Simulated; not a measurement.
# AlCu: a relaxation, part 3 of 3

Aim: relax the cell and atoms of AlCu.

DFT PBEsol, scalar-relativistic, plane waves, PAW. The steps go on from the part before.

### 4 Full relaxation

Input file input.yaml:

```yaml
crystal:
  lattice:
    - [5.9745160855, -2.0265592527, 0.0367664817]
    - [5.9745160855, 2.0265592527, 0.0367664817]
    - [-3.8877938757, 0.0, 5.5844968104]
  atoms:
    - { symbol: Al, position: [0.5, 0.5, 0.5] }
    - { symbol: Al, position: [0.1551661851, 0.1551661851, 0.8510906168] }
    - { symbol: Al, position: [0.8448338149, 0.8448338149, 0.1489093832] }
    - { symbol: Al, position: [0.3774636124, 0.3774636124, 0.7617857938] }
    - { symbol: Al, position: [0.6225363876, 0.6225363876, 0.2382142062] }
    - { symbol: Cu, position: [0.0, 0.0, 0.0] }
    - { symbol: Cu, position: [0.2583549541, 0.2583549541, 0.2779200233] }
    - { symbol: Cu, position: [0.7416450459, 0.7416450459, 0.7220799767] }
    - { symbol: Cu, position: [0.1091180455, 0.1091180455, 0.4465095637] }
    - { symbol: Cu, position: [0.8908819545, 0.8908819545, 0.5534904363] }
basis:
  ecutwfc: 420
kpoints:
  mp_grid: { grid: [10, 10, 6] }
hamiltonian:
  xc: pbesol
scf:
  occupations: { method: gaussian, width: 0.1 }
output:
  forces: true
  stress: true
  eigenvalues: true
relax:
  adjacent_minimum: "off"
  f_tol: 0.005
  max_steps: 80
  cell: { stress_tol: 0.05 }
```

Run with:

```console
$ dft run input.yaml --threads 2 --pin off --max-ram 5120MiB --backend cpu --events-out ev --progress --plain --runs-dir out
```

The log of the run:

```text
Warning: RAYON_NUM_THREADS=2 ignored (pool sized by the plan → 2); use --threads N
Engine: dft, x86_64-unknown-linux-gnu
Pseudopotentials: kind: paw
Pseudopotential: Al, paw, valence charge 3, recommended cutoff 420 eV (normal), Al.paw
Pseudopotential: Cu, paw, valence charge 19, recommended cutoff 420 eV (normal), Cu.paw
Functional definition: PBEsol
  exchange = pbesol_x
  correlation = pbesol_c
Crystal: 10 atoms, lattice volume = 135.810 Å³
Basis set: ecut = 420 eV, 2677 PW (Γ), exchange–correlation on 90×90×96 points (8 copies of the dense FFT grid, shifted against one another)
Bands: 66, of which v1, the nominal top of the filled ones, is band 55 counted from 1 (54 counted from 0)
Symmetry: 4 space group operations
Space group: C2/m (ITA 12), of the structure as read, at distance tolerance 5.1e-5 Å
k-points: 172 of 600
Non-local potential: Al, projectors of the file, l = 0: 2, l = 1: 2, l = 2: 1
Non-local potential: Cu, projectors of the file, l = 0: 3, l = 1: 2, l = 2: 3, l = 3: 1
PAW form: soft (Blöchl's): semilocal exchange-correlation on the pseudo side does not see the compensation charge
PAW frozen core: Al, regenerated for the run's functional, and the local potential with it (the file was generated under x = pbe(κ = 0.804, μ = 0.2195149727645171), c = pbe(β = 0.06672455060314922))
PAW frozen core: Cu, regenerated for the run's functional, and the local potential with it (the file was generated under x = pbe(κ = 0.804, μ = 0.2195149727645171), c = pbe(β = 0.06672455060314922))
PAW one-centre angular grid: Al, 110 points (default); XC on 64 Gauss nodes
PAW one-centre angular grid: Cu, 590 points (default); XC on 64 Gauss nodes
Initial density: superposition of atomic densities (neutral atoms: chi_scale 0, normalization atom), corrected by the library's trained network
Initial wavefunctions: pseudopotential atomic-orbital guess
Functional: x = pbesol(κ = 0.804, μ = 0.12345679012345678), c = pbesol(β = 0.046)
SCF iter   1: F=—  HF=-35568.952540 eV  |F-HF|=—  |Δ(HF+E_count)|=         —  Δρ=1.08e-2  dr2=8.73e-2  ethr=1.77e-3  ⟨swp⟩=6.9  Hψ=45573  notcnv=0  defer=131
preconditioner: auto → Kerker (q_TF=auto, 2.634 Å⁻¹)  [metal: Δε(μ)=0.004 eV  Ē_g=7.594 eV  σ=0.100 eV  W_gap=0.03  n_scr=46 (ndim 8)  ℏωp=26.7 eV  f_vac=0.000  D(μ)=2.03/eV (n_scr^D=6)]
SCF iter   2: F=—  HF=-35568.933816 eV  |F-HF|=—  |Δ(HF+E_count)|=   1.87e-2  Δρ=1.35e-3  dr2=2.91e-3  ethr=7.94e-5  ⟨swp⟩=2.0  Hψ=19380  notcnv=0  defer=671
SCF iter   3: F=—  HF=-35568.932737 eV  |F-HF|=—  |Δ(HF+E_count)|=   1.08e-3  Δρ=1.34e-3  dr2=2.36e-3  ethr=2.65e-6  ⟨swp⟩=2.1  Hψ=15526  notcnv=0  defer=671
SCF iter   4: F=—  HF=-35568.932268 eV  |F-HF|=—  |Δ(HF+E_count)|=   4.69e-4  Δρ=4.96e-4  dr2=4.24e-4  ethr=2.15e-6  ⟨swp⟩=1.3  Hψ=11177  notcnv=0  defer=671
SCF iter   5: F=—  HF=-35568.932181 eV  |F-HF|=—  |Δ(HF+E_count)|=   8.69e-5  Δρ=3.14e-4  dr2=1.27e-4  ethr=3.86e-7  ⟨swp⟩=2.0  Hψ=15832  notcnv=0  defer=671
SCF iter   6: F=—  HF=-35568.932158 eV  |F-HF|=—  |Δ(HF+E_count)|=   2.31e-5  Δρ=8.10e-5  dr2=8.21e-6  ethr=1.15e-7  ⟨swp⟩=2.0  Hψ=16448  notcnv=0  defer=671
SCF iter   7: F=—  HF=-35568.932115 eV  |F-HF|=—  |Δ(HF+E_count)|=   4.30e-5  Δρ=2.59e-5  dr2=1.71e-6  ethr=7.46e-9  ⟨swp⟩=2.0  Hψ=16978  notcnv=0  defer=671
SCF iter   8: F=—  HF=-35568.932115 eV  |F-HF|=—  |Δ(HF+E_count)|=   1.75e-7  Δρ=7.86e-6  dr2=1.86e-7  ethr=1.55e-9  ⟨swp⟩=2.0  Hψ=16239  notcnv=0  defer=671
SCF iter   9: F=-35568.932115 eV  HF=-35568.932115 eV  |F-HF|=9.87e-9  |Δ(HF+E_count)|=   3.03e-8  Δρ=2.39e-6  dr2=8.68e-9  ethr=9.09e-11  ⟨swp⟩=9.2  Hψ=46219  notcnv=0
SCF 1 converged in 9 iterations: F = -35568.932115 eV  dr2 = 8.68e-9
relax step   1: F+E_penalty+E_count = -35568.93211502 eV  Δ(F+E_penalty+E_count) = +0.000e0 eV  max|allowed force component| = 1.525e-2 eV/Å  Δτ_max = 0.0000 Å  P = +0.174 GPa  Ω = 135.810 Å³  (9 SCF iters, dr2 threshold 1.00e-7 eV, accepted)
Crystal: 10 atoms, lattice volume = 135.946 Å³
Initial density: handed on by an earlier stage of this run
Initial wavefunctions: those handed on with the density
iter 1 solved again at ethr=2.58e-7 eV; its pass at ethr=3.10e-3 eV (dr2=2.83e-4 eV) is discarded
SCF iter   1: F=—  HF=-35568.934009 eV  |F-HF|=—  |Δ(HF+E_count)|=         —  Δρ=5.11e-4  dr2=2.90e-4  ethr=2.58e-7  ⟨swp⟩=2.0  Hψ=47117  notcnv=0
preconditioner: auto → Kerker (q_TF=auto, 2.634 Å⁻¹)  [metal: Δε(μ)=0.006 eV  Ē_g=7.643 eV  σ=0.100 eV  W_gap=0.04  n_scr=46 (ndim 8)  ℏωp=26.6 eV  f_vac=0.000  D(μ)=2.00/eV (n_scr^D=6)]
SCF iter   2: F=—  HF=-35568.933943 eV  |F-HF|=—  |Δ(HF+E_count)|=   6.53e-5  Δρ=1.80e-4  dr2=4.80e-5  ethr=2.58e-7  ⟨swp⟩=2.2  Hψ=15422  notcnv=0
SCF iter   3: F=—  HF=-35568.933928 eV  |F-HF|=—  |Δ(HF+E_count)|=   1.49e-5  Δρ=1.28e-4  dr2=2.47e-5  ethr=4.36e-8  ⟨swp⟩=2.0  Hψ=16379  notcnv=0
SCF iter   4: F=—  HF=-35568.933923 eV  |F-HF|=—  |Δ(HF+E_count)|=   5.28e-6  Δρ=3.27e-5  dr2=1.57e-6  ethr=2.25e-8  ⟨swp⟩=2.3  Hψ=16510  notcnv=0
iter 5 did not close the SCF: its close was put off for the readings that it lacked (scf_convergence_deferred on its scf_iter line)
SCF iter   5: F=-35568.933923 eV  HF=-35568.933923 eV  |F-HF|=3.45e-8  |Δ(HF+E_count)|=   3.16e-7  Δρ=5.35e-6  dr2=4.55e-8  ethr=1.43e-9  ⟨swp⟩=2.0  Hψ=17299  notcnv=0
SCF iter   6: F=-35568.933923 eV  HF=-35568.933923 eV  |F-HF|=1.84e-8  |Δ(HF+E_count)|=   2.31e-8  Δρ=3.55e-6  dr2=1.70e-8  ethr=4.14e-11  ⟨swp⟩=2.0  Hψ=33857  notcnv=0
SCF 2 converged in 6 iterations: F = -35568.933923 eV  dr2 = 1.70e-8
relax step   2: F+E_penalty+E_count = -35568.93392286 eV  Δ(F+E_penalty+E_count) = -1.808e-3 eV  max|allowed force component| = 1.149e-2 eV/Å  Δτ_max = 0.0025 Å  P = +0.066 GPa  Ω = 135.946 Å³  energy of the carried Pulay correction = -6.003e-5 eV  (6 SCF iters, dr2 threshold 1.00e-6 eV, accepted)
Crystal: 10 atoms, lattice volume = 136.042 Å³
Basis set: ecut = 420 eV, 2681 PW (Γ), exchange–correlation on 90×90×96 points (8 copies of the dense FFT grid, shifted against one another)
iter 1 solved again at ethr=2.29e-7 eV; its pass at ethr=3.10e-3 eV (dr2=2.52e-4 eV) is discarded
SCF iter   1: F=—  HF=-35568.934481 eV  |F-HF|=—  |Δ(HF+E_count)|=         —  Δρ=4.95e-4  dr2=2.59e-4  ethr=2.29e-7  ⟨swp⟩=2.0  Hψ=47071  notcnv=0
preconditioner: auto → Kerker (q_TF=auto, 2.633 Å⁻¹)  [metal: Δε(μ)=0.010 eV  Ē_g=7.637 eV  σ=0.100 eV  W_gap=0.06  n_scr=46 (ndim 8)  ℏωp=26.6 eV  f_vac=0.000  D(μ)=1.98/eV (n_scr^D=6)]
SCF iter   2: F=—  HF=-35568.934446 eV  |F-HF|=—  |Δ(HF+E_count)|=   3.54e-5  Δρ=2.35e-4  dr2=6.69e-5  ethr=2.29e-7  ⟨swp⟩=2.0  Hψ=16604  notcnv=0
SCF iter   3: F=—  HF=-35568.934353 eV  |F-HF|=—  |Δ(HF+E_count)|=   9.24e-5  Δρ=1.39e-4  dr2=2.20e-5  ethr=6.08e-8  ⟨swp⟩=2.0  Hψ=16627  notcnv=0
SCF iter   4: F=—  HF=-35568.934348 eV  |F-HF|=—  |Δ(HF+E_count)|=   5.20e-6  Δρ=2.72e-5  dr2=9.63e-7  ethr=2.00e-8  ⟨swp⟩=2.1  Hψ=16150  notcnv=0
iter 5 did not close the SCF: its close was put off for the readings that it lacked (scf_convergence_deferred on its scf_iter line)
SCF iter   5: F=-35568.934348 eV  HF=-35568.934348 eV  |F-HF|=1.76e-8  |Δ(HF+E_count)|=   1.55e-7  Δρ=3.78e-6  dr2=3.35e-8  ethr=8.75e-10  ⟨swp⟩=2.0  Hψ=17271  notcnv=0
SCF iter   6: F=-35568.934348 eV  HF=-35568.934348 eV  |F-HF|=1.17e-8  |Δ(HF+E_count)|=   6.50e-9  Δρ=2.87e-6  dr2=1.28e-8  ethr=3.04e-11  ⟨swp⟩=2.6  Hψ=35110  notcnv=0
SCF 3 converged in 6 iterations: F = -35568.934348 eV  dr2 = 1.28e-8
relax step   3: F+E_penalty+E_count = -35568.93434793 eV  Δ(F+E_penalty+E_count) = -4.251e-4 eV  max|allowed force component| = 7.775e-3 eV/Å  Δτ_max = 0.0029 Å  P = -0.001 GPa  Ω = 136.042 Å³  energy of the carried Pulay correction = -1.027e-4 eV  (6 SCF iters, dr2 threshold 1.80e-7 eV, accepted)
Crystal: 10 atoms, lattice volume = 136.044 Å³
iter 1 solved again at ethr=1.08e-7 eV; its pass at ethr=3.10e-3 eV (dr2=1.19e-4 eV) is discarded
SCF iter   1: F=—  HF=-35568.934489 eV  |F-HF|=—  |Δ(HF+E_count)|=         —  Δρ=3.99e-4  dr2=1.21e-4  ethr=1.08e-7  ⟨swp⟩=2.3  Hψ=41392  notcnv=0
preconditioner: auto → Kerker (q_TF=auto, 2.633 Å⁻¹)  [metal: Δε(μ)=0.008 eV  Ē_g=7.635 eV  σ=0.100 eV  W_gap=0.04  n_scr=46 (ndim 8)  ℏωp=26.6 eV  f_vac=0.000  D(μ)=1.98/eV (n_scr^D=6)]
SCF iter   2: F=—  HF=-35568.934449 eV  |F-HF|=—  |Δ(HF+E_count)|=   3.99e-5  Δρ=2.19e-4  dr2=3.89e-5  ethr=1.08e-7  ⟨swp⟩=1.0  Hψ=11352  notcnv=0
SCF iter   3: F=—  HF=-35568.934410 eV  |F-HF|=—  |Δ(HF+E_count)|=   3.90e-5  Δρ=5.93e-5  dr2=2.96e-6  ethr=3.53e-8  ⟨swp⟩=2.2  Hψ=19356  notcnv=0
SCF iter   4: F=—  HF=-35568.934381 eV  |F-HF|=—  |Δ(HF+E_count)|=   2.89e-5  Δρ=1.48e-5  dr2=2.13e-7  ethr=2.69e-9  ⟨swp⟩=2.0  Hψ=16436  notcnv=0
SCF iter   5: F=—  HF=-35568.934381 eV  |F-HF|=—  |Δ(HF+E_count)|=   1.25e-8  Δρ=4.10e-6  dr2=2.74e-8  ethr=1.94e-10  ⟨swp⟩=2.3  Hψ=15391  notcnv=0
SCF iter   6: F=-35568.934381 eV  HF=-35568.934381 eV  |F-HF|=1.28e-9  |Δ(HF+E_count)|=   5.49e-9  Δρ=8.46e-7  dr2=1.22e-9  ethr=3.43e-12  ⟨swp⟩=4.5  Hψ=38838  notcnv=0
SCF 4 converged in 6 iterations: F = -35568.934381 eV  dr2 = 1.22e-9
relax step   4: F+E_penalty+E_count = -35568.93438074 eV  Δ(F+E_penalty+E_count) = -3.281e-5 eV  max|allowed force component| = 2.222e-3 eV/Å  Δτ_max = 0.0025 Å  P = +0.003 GPa  Ω = 136.044 Å³  energy of the carried Pulay correction = -1.035e-4 eV  (6 SCF iters, dr2 threshold 3.78e-9 eV, accepted)
Initial wavefunctions: pseudopotential atomic-orbital guess (no wavefunctions were taken with the density)
iter 1 solved again at ethr=2.46e-7 eV; its pass at ethr=3.10e-3 eV (dr2=2.71e-4 eV) is discarded
SCF iter   1: F=—  HF=-35568.934539 eV  |F-HF|=—  |Δ(HF+E_count)|=         —  Δρ=1.48e-4  dr2=6.23e-7  ethr=2.46e-7  ⟨swp⟩=2.9  Hψ=70799  notcnv=0
SCF iter   2: F=—  HF=-35568.934487 eV  |F-HF|=—  |Δ(HF+E_count)|=   5.21e-5  Δρ=7.53e-5  dr2=1.61e-7  ethr=5.66e-10  ⟨swp⟩=2.0  Hψ=15697  notcnv=0
SCF iter   3: F=—  HF=-35568.934485 eV  |F-HF|=—  |Δ(HF+E_count)|=   1.76e-6  Δρ=2.01e-6  dr2=2.89e-9  ethr=1.47e-10  ⟨swp⟩=1.0  Hψ=11352  notcnv=0
iter 4 did not close the SCF: its close was put off for the readings that it lacked (scf_convergence_deferred on its scf_iter line)
SCF iter   4: F=-35568.934485 eV  HF=-35568.934485 eV  |F-HF|=7.28e-12  |Δ(HF+E_count)|=  9.24e-10  Δρ=2.11e-7  dr2=7.02e-11  ethr=2.63e-12  ⟨swp⟩=2.1  Hψ=19069  notcnv=0
iter 5 did not close the SCF: its close was put off for the readings that it lacked (scf_convergence_deferred on its scf_iter line)
SCF iter   5: F=-35568.934485 eV  HF=-35568.934485 eV  |F-HF|=7.28e-12  |Δ(HF+E_count)|=  7.28e-12  Δρ=9.79e-8  dr2=2.06e-11  ethr=1.00e-12  ⟨swp⟩=1.0  Hψ=11352  notcnv=0
iter 6 did not close the SCF: its close was put off for the readings that it lacked (scf_convergence_deferred on its scf_iter line)
SCF iter   6: F=-35568.934485 eV  HF=-35568.934485 eV  |F-HF|=0.00e0  |Δ(HF+E_count)|=  7.28e-12  Δρ=4.65e-8  dr2=3.08e-12  ethr=1.00e-12  ⟨swp⟩=1.0  Hψ=11352  notcnv=0
iter 7 did not close the SCF: its close was put off for the readings that it lacked (scf_convergence_deferred on its scf_iter line)
SCF iter   7: F=-35568.934485 eV  HF=-35568.934485 eV  |F-HF|=0.00e0  |Δ(HF+E_count)|=  7.28e-12  Δρ=1.57e-8  dr2=3.45e-13  ethr=1.00e-12  ⟨swp⟩=1.0  Hψ=11352  notcnv=0
SCF iter   8: F=-35568.934485 eV  HF=-35568.934485 eV  |F-HF|=0.00e0  |Δ(HF+E_count)|=    0.00e0  Δρ=1.95e-8  dr2=3.62e-13  ethr=1.00e-12  ⟨swp⟩=2.1  Hψ=26040  notcnv=0
SCF 5 converged in 8 iterations: F = -35568.934485 eV  dr2 = 3.62e-13
relax step   5: F+E_penalty+E_count = -35568.93448488 eV  Δ(F+E_penalty+E_count) = -1.041e-4 eV  max|allowed force component| = 2.239e-3 eV/Å  Δτ_max = 0.0000 Å  P = +0.003 GPa  Ω = 136.044 Å³  stress off target by 7.51e-3 GPa  SCF on the basis re-selected at this cell (its energy is not comparable with the rows above)  (8 SCF iters)
basis re-selected at this cell: Δ(F+E_penalty+E_count) = -1.041e-4 eV, ΔP = +0.001 GPa vs the last step (what re-selecting the basis moved, of the pressure what is left beyond the Pulay correction that the steps carried, after the strain that the cell walked since its last selection, with what the two solves' SCF thresholds leave and, on support functions, any second-order correction that the steps lacked; it is no measure of the basis error at this ecutwfc). This SCF's stress stands 7.51e-3 GPa from its target on what of the cell is left free (relax.cell.stress_tol is 5.00e-2 GPa) and its largest allowed force component is 2.24e-3 eV/Å (relax.f_tol is 5.00e-3 eV/Å): within both
SCF converged after 8 iterations
Free energy (F): -35568.934485 eV
Harris-Foulkes:  -35568.934485 eV  (|F-HF|=0.00e0)
Internal energy: -35568.924580 eV  (E = F + TS)
E sigma→0 (E₀):  -35568.929533 eV
Entropy (-TS):   -0.009905 eV (-0.990 meV/atom)
Fermi energy:    12.390481 eV
--- Per-component energies (eV) ---
  E_band       = -2206.938260
  E_kinetic    = 1621.552629
  E_local      = -28155.420972  (includes V_loc(G=0)·N_el)
  E_nonlocal   = 1988.845384
  E_hartree    = 12652.594001
  E_xc         = -649.108801
  E_vxc        = -732.045344  (∫ρ·V_xc dr)
  E_paw        = -10388.741788  (= ΣΔE_a)
  E_vpaw       = -2235.059287  (= ΣTr[D̂ρ^β])
  E_aug_tail   = 0.001261  (compensation charges beyond the density's cutoff)
  E_ewald      = -12639.773000
  E_core_change = 1.126706  (= ΣΔE_core)
  E_smearing   = -0.009905  (= −TS)
  E_closure    = -0.000000  (closes the sum)
  Σ components = -35568.934485   (vs F -35568.934485, Δ=0.00e0)
--- Forces (eV/Å), atoms counted from 1 ---
  atom   1  Al     0.00000000     0.00000000     0.00000000
  atom   2  Al     0.00032511    -0.00000000    -0.00088134
  atom   3  Al    -0.00032511     0.00000000     0.00088134
  atom   4  Al     0.00039236     0.00000000    -0.00017999
  atom   5  Al    -0.00039236    -0.00000000     0.00017999
  atom   6  Cu     0.00000000     0.00000000    -0.00000000
  atom   7  Cu     0.00020510     0.00000000     0.00223895
  atom   8  Cu    -0.00020510    -0.00000000    -0.00223895
  atom   9  Cu     0.00105838     0.00000000     0.00074408
  atom  10  Cu    -0.00105838    -0.00000000    -0.00074408
  max |Σ_I F_I| component: 0.00e0 eV/Å
--- Stress (GPa, compression-positive) ---
        0.006785       0.000000      -0.002004
        0.000000       0.000501       0.000000
       -0.002004       0.000000       0.001971
  P = ⅓ Tr σ = 0.0031 GPa (0.031 kbar)
--- Band table (eV; the first three rows and the last of 172) ---
  k-point 0: bands = ["-101.1766", "-101.1765", "-101.0925", "-101.0924", "-101.0304", "-58.7203", "-58.7185", "-58.6827", "-58.6817", "-58.6646", "-58.6640", "-58.6303", "-58.6292", "-58.6060", "-58.6023", "-58.5959", "-58.5825", "-58.5820", "-58.5211", "-58.4988", "1.3003", "5.4528", "5.5272", "5.6672", "5.8502", "6.6215", "6.6864", "7.2310", "7.3158", "7.4828", "7.5474", "7.6614", "7.6885", "7.7534", "7.8993", "8.0545", "8.1380", "8.1387", "8.2351", "8.2511", "8.4431", "8.4585", "8.5742", "8.6391", "8.7293", "8.7844", "9.0016", "9.0659", "9.3582", "9.5716", "9.6981", "10.0687", "11.8011", "12.1218", "13.2781", "13.5775", "13.6921", "14.3358", "14.4181", "14.5926", "15.6462", "16.2381", "18.4889", "18.5941", "18.6924", "18.8058"]
  k-point 1: bands = ["-101.1766", "-101.1765", "-101.0925", "-101.0924", "-101.0304", "-58.7205", "-58.7183", "-58.6827", "-58.6817", "-58.6646", "-58.6639", "-58.6302", "-58.6292", "-58.6061", "-58.6021", "-58.5959", "-58.5827", "-58.5818", "-58.5212", "-58.4988", "1.4289", "4.4808", "5.2710", "5.9377", "6.2529", "6.6912", "6.9430", "7.2639", "7.3504", "7.5093", "7.6521", "7.6568", "7.6931", "7.7105", "7.9278", "7.9462", "8.0079", "8.1061", "8.2997", "8.4150", "8.4514", "8.4592", "8.6376", "8.7460", "8.7504", "8.8220", "8.9725", "9.0268", "9.3108", "9.5740", "9.8808", "10.5008", "11.4872", "12.3903", "12.8552", "13.0506", "13.5423", "14.2384", "14.5108", "15.1005", "16.2689", "16.6659", "17.2423", "17.5490", "17.8003", "18.2463"]
  k-point 2: bands = ["-101.1766", "-101.1765", "-101.0925", "-101.0925", "-101.0304", "-58.7209", "-58.7180", "-58.6827", "-58.6817", "-58.6645", "-58.6639", "-58.6302", "-58.6292", "-58.6062", "-58.6017", "-58.5959", "-58.5829", "-58.5817", "-58.5214", "-58.4988", "1.8012", "3.4469", "5.0577", "5.7244", "6.6206", "6.9239", "7.0777", "7.3573", "7.4978", "7.6099", "7.6516", "7.6808", "7.6843", "7.7399", "7.8069", "7.9202", "8.0061", "8.0625", "8.3383", "8.4279", "8.4906", "8.6029", "8.6798", "8.7815", "8.9106", "8.9129", "8.9585", "8.9645", "9.2246", "9.5430", "10.9468", "11.2742", "11.3723", "11.6797", "11.9722", "13.3730", "13.7263", "14.1900", "14.4705", "15.0386", "15.6359", "16.0672", "16.3537", "16.9844", "17.6037", "18.2513"]
  k-point 171: bands = ["-101.1766", "-101.1765", "-101.0925", "-101.0924", "-101.0304", "-58.7203", "-58.7184", "-58.6827", "-58.6817", "-58.6645", "-58.6640", "-58.6301", "-58.6293", "-58.6066", "-58.6016", "-58.5959", "-58.5837", "-58.5809", "-58.5211", "-58.4988", "2.4364", "2.5253", "5.1044", "5.5381", "6.8666", "7.1290", "7.1382", "7.3164", "7.3405", "7.5213", "7.6371", "7.7274", "7.7713", "7.8075", "7.8205", "8.0898", "8.1332", "8.2139", "8.2383", "8.3433", "8.4263", "8.5317", "8.5594", "8.5963", "8.7052", "8.7211", "9.0361", "9.0764", "9.2947", "10.2221", "10.7708", "11.1348", "12.0893", "12.2076", "12.3083", "13.2352", "13.3682", "13.8016", "13.8943", "13.9929", "15.7810", "15.9067", "16.7602", "17.1066", "18.0475", "18.4101"]
--- Relaxed structure (4 steps of the walk, 4 accepted, 1 SCFs on fresh bases) ---
  F+E_penalty+E_count = -35568.93448488 eV   max|allowed force component| = 2.239e-3 eV/Å   (the final SCF, on the basis selected at the relaxed cell)
  cell:  # Å, volume = 136.0440 Å³
    - [5.972013738016507, -2.0293397817526007, 0.013313494882040033]
    - [5.972013738016507, 2.0293397817526007, 0.013313494882040033]
    - [-3.9082075951255284, 4.5777816538526606e-20, 5.604013940717442]
  atoms:
    - { symbol: Al, position: [0.49999999999999994, 0.49999999999999994, 0.49999999999999994] }
    - { symbol: Al, position: [0.1552479928725722, 0.1552479928725722, 0.8508487233029149] }
    - { symbol: Al, position: [0.8447520071274277, 0.8447520071274277, 0.14915127669708517] }
    - { symbol: Al, position: [0.3777457419948899, 0.3777457419948899, 0.7613052966439672] }
    - { symbol: Al, position: [0.62225425800511, 0.62225425800511, 0.23869470335603285] }
    - { symbol: Cu, position: [2.4359546095770497e-21, 2.4359546095770497e-21, 1.9093750297873667e-21] }
    - { symbol: Cu, position: [0.25812408434154005, 0.25812408434154005, 0.2770248987445289] }
    - { symbol: Cu, position: [0.7418759156584599, 0.7418759156584599, 0.7229751012554712] }
    - { symbol: Cu, position: [0.10951631076063478, 0.10951631076063478, 0.4464276661498896] }
    - { symbol: Cu, position: [0.8904836892393652, 0.8904836892393652, 0.5535723338501104] }
```

It took 2.6 min on 2 threads of Oxide Virtual Turin-like (Zen 5), shared host; peak memory 1.3 GiB.

Step by step:

| step | energy from step 1 (eV/cell) | largest force component (eV/Å) | pressure (GPa) | volume (Å³) |
| --- | --- | --- | --- | --- |
| 1 | 0.0000 | 0.0152 | 0.17 | 135.81 |
| 2 | -0.0018 | 0.0115 | 0.07 | 135.95 |
| 3 | -0.0022 | 0.0078 | 0.00 | 136.04 |
| 4 | -0.0023 | 0.0022 | 0.00 | 136.04 |
| 5 | -0.0024 | 0.0022 | 0.00 | 136.04 |

Step 1 is the start. Step 5 repeats the geometry before it on a plane-wave basis chosen anew for that cell, so its energy need not be comparable with the rows above.

Lengths and angles in the start's conventional setting:

|  | before | after | change |
| --- | --- | --- | --- |
| a (Å) | 11.949 | 11.944 | 0.0 % |
| b (Å) | 4.053 | 4.059 | +0.1 % |
| c (Å) | 6.805 | 6.832 | +0.4 % |
| β (°) | 124.49 | 124.76 | +0.2 % |
| volume (Å³/atom) | 13.58 | 13.60 | +0.2 % |
| shortest distance (Å) | 2.383 | 2.377 | -0.3 % |
| space group (0.01 Å) | C2/m | C2/m | same |

Forces and stress were held to the start's 4 operations: a distortion of lower symmetry was not tested.

### 5 What came out

What follows sums up all 3 parts. Changes of volume or cell count from the first structure of part 1.

| quantity | value |
| --- | --- |
| relaxed cell (conventional) | a = 11.944 Å, b = 4.059 Å, c = 6.832 Å, α = 90.00°, β = 124.76°, γ = 90.00° |
| space group (0.01 Å) | C2/m (No. 12) |
| volume | 13.60 Å³/atom |
| formation energy (elements from runs with the same settings, not shown) | -0.23 eV/atom |
| gap on the mesh | none (metal) |

In words: The cell shrank by 3.0 % in volume on relaxing. That is more than thermal expansion of the reported cell explains.
